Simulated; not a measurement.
**La3Te4 (I-43d): relaxation of cell and ions in Python**

What cell does La3Te4 (I-43d) relax to? A script is to give a relaxation of cell and ions; the system is La3Te4 (I-43d).

All numbers are computed with an electronic-structure code through its Python package. Level of theory: DFT r2SCAN, plane waves, PAW.

### Step 1. The structure

The structure is cubic, space group I-43d (No. 220). The conventional cell has a = 9.619 Å, b = 9.619 Å, c = 9.619 Å, α = 90.00°, β = 90.00°, γ = 90.00°. La (site symmetry -4) has 8 Te at 3.33 Å in its first shell of neighbours. Te (site symmetry 3) has 6 La at 3.33 Å in its first shell of neighbours.

The script reads la3te4.extxyz:

```xyz
14
Lattice="-4.8095 4.8095 4.8095 4.8095 -4.8095 4.8095 4.8095 4.8095 -4.8095" Properties=species:S:1:pos:R:3 pbc="T T T"
La    3.60712500    0.00000000    2.40475000
La    2.40475000    3.60712500    0.00000000
La    1.20237500    0.00000000    7.21425000
La    7.21425000    1.20237500    0.00000000
La    0.00000000    2.40475000    3.60712500
La    0.00000000    7.21425000    1.20237500
Te    0.79837700    0.79837700    0.79837700
Te   -1.60637300    1.60637300    6.41587300
Te   -0.79837700    4.01112300    0.79837700
Te    6.41587300   -1.60637300    1.60637300
Te    0.79837700   -0.79837700    4.01112300
Te    3.20312700    3.20312700    3.20312700
Te    4.01112300    0.79837700   -0.79837700
Te    1.60637300    6.41587300   -1.60637300
```

### Step 2. The code

vcrelax_la3te4.py

```python
"""Cell relaxation of La3Te4."""

from pathlib import Path
import json
import warnings

import dft
from ase import Atoms
from ase.io import write
from ase.neighborlist import neighbor_list
import matplotlib.pyplot as plt
import numpy as np

def edges_and_angles(cell):
    cell = np.asarray(cell)
    a, b, c = np.linalg.norm(cell, axis=1)
    cosines = cell[1] @ cell[2] / (b * c), cell[0] @ cell[2] / (a * c), cell[0] @ cell[1] / (a * b)
    return (a, b, c, *np.degrees(np.arccos(cosines)))

warnings.simplefilter("ignore", dft.DeckWarning)

cell = dft.Crystal.from_extxyz("la3te4.extxyz")

# only the volume may change
job = (
    cell.calculation()
    .functional(dft.Functional.R2SCAN)
    .basis(41 * dft.Ry)
    .kpoints(3, 3, 3)
    .occupations("cold")
    .mixing("msr1")
    .scf(max_iterations=60)
    .relax(force_tolerance=0.05, fix_cell=["shape"])
    .band_table()
)
res = job.run(events_out="la3te4.ndjson")
with open("la3te4.ndjson") as stream:
    events = [json.loads(line) for line in stream]
steps = [e["data"] for e in events if e["event"] == "relax_step"]
r = res.report
print("step   energy (eV)     max comp. (eV/A)   P (GPa)  SCF")
for s in steps:
    print(f"{s['step']:4d} {s['lagrangian_ev']:15.5f} {s['allowed_force_max_ev_ang']:12.4f} {s['pressure_gpa']:10.3f} {s['n_scf']:5d}")

first, last = steps[0], steps[-1]
symbols = [site.symbol for site in res.lattice.sites]
print(f"energy gained {first['lagrangian_ev'] - last['lagrangian_ev']:.4f} eV in {len(steps) - 1} steps")
for label, vectors in (("before", first["cell_ang"]), ("after", res.lattice.cell_ang)):
    print(label, "a b c (A) {:.4f} {:.4f} {:.4f}  angles {:.2f} {:.2f} {:.2f}".format(*edges_and_angles(vectors)), f" V = {abs(np.linalg.det(vectors)):.3f} A^3")
print("final stress xx yy zz (GPa, compression positive):", np.round(np.diag(r["stress_gpa"]), 3) + 0.0)

relaxed = Atoms(symbols, positions=[site.position_ang for site in res.lattice.sites], cell=res.lattice.cell_ang, pbc=True)
write("relaxed.extxyz", relaxed, format="extxyz")

final = Atoms(symbols, positions=last["positions_ang"], cell=res.lattice.cell_ang, pbc=True)
i, j, d = neighbor_list("ijd", final, 4.5)
print("neighbours within 1.2 times the shortest distance of each atom (A)")
for atom in range(len(final)):
    near = [m for m in np.argsort(d) if i[m] == atom]
    shell = [m for m in near if d[m] < 1.2 * d[near[0]]]
    print(f"{symbols[atom]}{atom} ({len(shell)}):", ", ".join(f"{symbols[j[m]]} {d[m]:.3f}" for m in shell))

fig, (top, bottom) = plt.subplots(2, 1, sharex=True, figsize=(4.5, 4))
top.plot([s["lagrangian_ev"] - last["lagrangian_ev"] for s in steps], "o-")
top.set_ylabel("E - E(final) (eV)")
bottom.semilogy([max(s["allowed_force_max_ev_ang"], 1e-6) for s in steps], "s-")
bottom.set(xlabel="step", ylabel="largest force (eV/A)")
fig.tight_layout()
fig.savefig("relax.png", dpi=100)

n_atoms = len(r["lattice"]["sites"])
print("F =", round(r["free_energy_ev"], 4), "eV for", n_atoms, "atoms")
print("E(sigma -> 0) =", round(r["energy_sigma0_ev"], 4), "eV, TS =", round(r["entropy_ts_ev"], 5), "eV")
print("closed by", r["closed_by"], "after", r["n_iterations"], "iterations")

lines = ["| quantity | value |", "|---|---|"]
lines.append(f"| free energy per atom | {r['free_energy_ev'] / len(res.lattice.sites):.4f} eV |")
lines.append(f"| Fermi level | {r['fermi_energy_ev']:.3f} eV |")
lines.append(f"| volume per atom | {r['setup']['cell_volume_ang3'] / len(res.lattice.sites):.3f} A^3 |")
lines.append(f"| valence electrons | {r['n_electrons']:g} |")
Path("summary.md").write_text("\n".join(lines) + "\n")

table = np.array(r["eigenvalues_ev"]) - r["fermi_energy_ev"]
filling = np.array(r["occupations"])
weights = np.tile(r["kweights"], len(table) // len(r["kweights"]))
print("band   lowest  highest (eV from E_F)  electrons")
for band in range(table.shape[1]):
    if table[:, band].max() > -12:
        print(f"{band + 1:4d} {table[:, band].min():8.3f} {table[:, band].max():8.3f} {weights @ filling[:, band]:18.4f}")
print("electrons counted from the table:", round(float(weights @ filling.sum(axis=1)), 5))
```

### Step 3. The input behind the calls

The engine receives this input:

```yaml
crystal:
  lattice:
    - [-4.8095, 4.8095, 4.8095]
    - [4.8095, -4.8095, 4.8095]
    - [4.8095, 4.8095, -4.8095]
  atoms:
    - { symbol: La, position: [0.25, 0.625, 0.375] }
    - { symbol: La, position: [0.375, 0.25, 0.625] }
    - { symbol: La, position: [0.75, 0.875, 0.125] }
    - { symbol: La, position: [0.125, 0.75, 0.875] }
    - { symbol: La, position: [0.625, 0.375, 0.25] }
    - { symbol: La, position: [0.875, 0.125, 0.75] }
    - { symbol: Te, position: [0.166, 0.166, 0.166] }
    - { symbol: Te, position: [0.8340000000000001, 0.5, 0.0] }
    - { symbol: Te, position: [0.5000000000000001, 0.0, 0.3340000000000001] }
    - { symbol: Te, position: [0.0, 0.8340000000000001, 0.5] }
    - { symbol: Te, position: [0.3340000000000001, 0.5000000000000001, 0.0] }
    - { symbol: Te, position: [0.666, 0.666, 0.666] }
    - { symbol: Te, position: [0.0, 0.3340000000000001, 0.5000000000000001] }
    - { symbol: Te, position: [0.5, 0.0, 0.8340000000000001] }
basis:
  ecutwfc: 557.833418042754
kpoints:
  mp_grid:
    grid: [3, 3, 3]
hamiltonian:
  xc: r2scan
scf:
  max_iter: 60
  mixing:
    algorithm: msr1
  occupations:
    method: cold
relax:
  f_tol: 0.05
  cell:
    fix: [shape]
output:
  eigenvalues: true
```

### Step 4. Running it

Run with:

```console
python vcrelax_la3te4.py
```

Log, shortened:

```text
step   energy (eV)     max comp. (eV/A)   P (GPa)  SCF
   1    -93572.34255       0.2940      1.411     8
   2    -93572.63569       0.0521     -0.202     8
   3    -93572.64756       0.0053     -0.100     6
   4    -93572.64799       0.0021      0.073     6
   5    -93572.64808       0.0006     -0.003     5
   6    -93572.64918       0.0006     -0.002     5
energy gained 0.3066 eV in 5 steps
before a b c (A) 8.3303 8.3303 8.3303  angles 109.47 109.47 109.47  V = 445.000 A^3
after a b c (A) 8.4134 8.4134 8.4134  angles 109.47 109.47 109.47  V = 458.446 A^3
final stress xx yy zz (GPa, compression positive): [-0.002 -0.002 -0.002]
neighbours within 1.2 times the shortest distance of each atom (A)
La0 (8): Te 3.279, Te 3.279, Te 3.279, Te 3.279, Te 3.450, Te 3.450, Te 3.450, Te 3.450
La1 (8): Te 3.279, Te 3.279, Te 3.279, Te 3.279, Te 3.450, Te 3.450, Te 3.450, Te 3.450
La2 (8): Te 3.279, Te 3.279, Te 3.279, Te 3.279, Te 3.450, Te 3.450, Te 3.450, Te 3.450
La3 (8): Te 3.279, Te 3.279, Te 3.279, Te 3.279, Te 3.450, Te 3.450, Te 3.450, Te 3.450
La4 (8): Te 3.279, Te 3.279, Te 3.279, Te 3.279, Te 3.450, Te 3.450, Te 3.450, Te 3.450
La5 (8): Te 3.279, Te 3.279, Te 3.279, Te 3.279, Te 3.450, Te 3.450, Te 3.450, Te 3.450
Te6 (9): La 3.279, La 3.279, La 3.279, La 3.450, La 3.450, La 3.450, Te 3.697, Te 3.697, Te 3.697
Te7 (9): La 3.279, La 3.279, La 3.279, La 3.450, La 3.450, La 3.450, Te 3.697, Te 3.697, Te 3.697
[...]
  78   -5.033   -4.753             2.0000
  79   -5.033   -4.575             2.0000
  80   -4.753   -4.506             2.0000
  81   -4.573   -4.055             2.0000
  82   -4.526   -4.055             2.0000
  83   -4.359   -4.055             2.0000
  84   -4.115   -3.542             2.0000
  85   -3.694   -3.542             2.0000
  86   -3.617   -3.427             2.0000
  87   -3.554   -3.427             2.0000
  88   -3.540   -2.783             2.0000
  89   -3.126   -2.783             2.0000
  90   -3.106   -2.783             2.0000
  91   -3.073   -2.548             2.0000
  92   -3.073   -2.548             2.0000
  93   -2.801   -2.397             2.0000
  94   -2.787   -2.047             2.0000
  95   -2.460   -2.047             2.0000
  96   -2.460   -2.047             2.0000
  97   -0.504    0.125             1.0567
  98   -0.504    0.276             0.6576
  99   -0.250    0.276             0.1243
 100   -0.250    0.321             0.0864
 101   -0.250    0.596             0.0749
 102    0.552    0.621             0.0000
 103    0.568    0.713             0.0000
 104    0.621    0.798             0.0000
 105    0.676    0.798             0.0000
 106    0.740    0.900             0.0000
 107    0.790    0.900             0.0000
 108    0.790    0.900             0.0000
 109    0.878    0.942             0.0000
 110    0.927    0.942             0.0000
 111    0.927    0.961             0.0000
 112    0.941    0.980             0.0000
 113    0.941    0.985             0.0000
 114    0.977    0.995             0.0000
 115    0.991    1.013             0.0000
 116    1.006    1.013             0.0000
 117    1.006    1.027             0.0000
electrons counted from the table: 194.0
```

Wall time 3.2 min (1 thread of Intel Xeon 6975P-C (Granite Rapids), shared host); peak memory 2.4 GiB.

File relaxed.extxyz afterwards:

```xyz
14
Lattice="-4.857460780046285 4.857460780046285 4.857460780046285 4.857460780046285 -4.857460780046285 4.857460780046285 4.857460780046285 4.857460780046285 -4.857460780046285" Properties=species:S:1:pos:R:3 pbc="T T T"
La       3.64309559      -0.00000000       2.42873039
La       2.42873039       3.64309559      -0.00000000
La       1.21436520      -0.00000000       7.28619117
La       7.28619117       1.21436520      -0.00000000
La      -0.00000000       2.42873039       3.64309559
La      -0.00000000       7.28619117       1.21436520
Te       0.73060128       0.73060128       0.73060128
Te      -1.69812911       1.69812911       6.55558989
Te      -0.73060128       4.12685950       0.73060128
Te       6.55558989      -1.69812911       1.69812911
Te       0.73060128      -0.73060128       4.12685950
Te       3.15933167       3.15933167       3.15933167
Te       4.12685950       0.73060128      -0.73060128
Te       1.69812911       6.55558989      -1.69812911
```

summary.md, as written:

```text
| quantity | value |
|---|---|
| free energy per atom | -6683.7607 eV |
| Fermi level | 11.904 eV |
| volume per atom | 32.746 A^3 |
| valence electrons | 194 |
```

### Step 5. Size and end state of the run

From the engine's report, whether the script printed it or not:

```csv
item,value
SCF cycles in all,38
k-points solved,4
plane waves,13811
bands,117
valence electrons,194
free energy (eV),-93572.64918
Fermi level (eV),11.904
"lowest empty less highest filled level on the mesh, by band count (eV)",-0.628
pressure (GPa; positive when compressed),0.00
```

### Step 6. The relaxation, step by step

The steps of the relaxation:

| step | energy from step 1 (eV/cell) | largest force component (eV/Å) | pressure (GPa) | volume (Å³) |
| --- | --- | --- | --- | --- |
| 1 | 0.0000 | 0.2940 | 1.41 | 445.00 |
| 2 | -0.2931 | 0.0521 | -0.20 | 461.46 |
| 3 | -0.3050 | 0.0053 | -0.10 | 459.42 |
| 4 | -0.3054 | 0.0021 | 0.07 | 457.85 |
| 5 | -0.3055 | 0.0006 | 0.00 | 458.45 |
| 6 | -0.3066 | 0.0006 | 0.00 | 458.45 |

Step 1 is the start. Step 6 repeats the geometry before it on a plane-wave basis chosen anew for that cell, so its energy need not be comparable with the rows above.

Lengths and angles in the start's conventional setting:

|  | before | after | change |
| --- | --- | --- | --- |
| a (Å) | 9.619 | 9.715 | +1.0 % |
| b (Å) | 9.619 | 9.715 | +1.0 % |
| c (Å) | 9.619 | 9.715 | +1.0 % |
| volume (Å³/atom) | 31.79 | 32.75 | +3.0 % |
| shortest distance (Å) | 3.326 | 3.279 | -1.4 % |
| space group (0.01 Å) | I-43d | I-43d | same |

The run keeps the 24 symmetry operations of the start, so it could not have lowered the symmetry.

### Step 7. Outcome

| quantity | value |
| --- | --- |
| free energy | -93572.6492 eV (-6683.7607 eV/atom) |
| moves of the relaxation | 4 |
| energy gained (ahead of the last change of basis) | 21.8 meV/atom |
| last largest force component | 0.0006 eV/Å |
| relaxed conventional cell | a = 9.715 Å, b = 9.715 Å, c = 9.715 Å, α = 90.00°, β = 90.00°, γ = 90.00° |
| space group at the end | I-43d |

In words: The volume grew by 3.0 % over 4 moves, and the space group stayed I-43d. Reading the output:
- The computed bands are complete only to about 1.0 eV above the Fermi level.
- For a metal this k-point mesh is coarse: on a finer one energies can move by several to tens of meV an atom and pressures by half a GPa or more, differences at one mesh by less.
- Energies along a relaxation are free energies. Rows at an unchanged volume are solved on a plane-wave basis chosen afresh for that cell, so the energy jumps there and such rows are no steps of the walk.
- Edges and angles that the script prints are those of the cell as typed, here a primitive one.
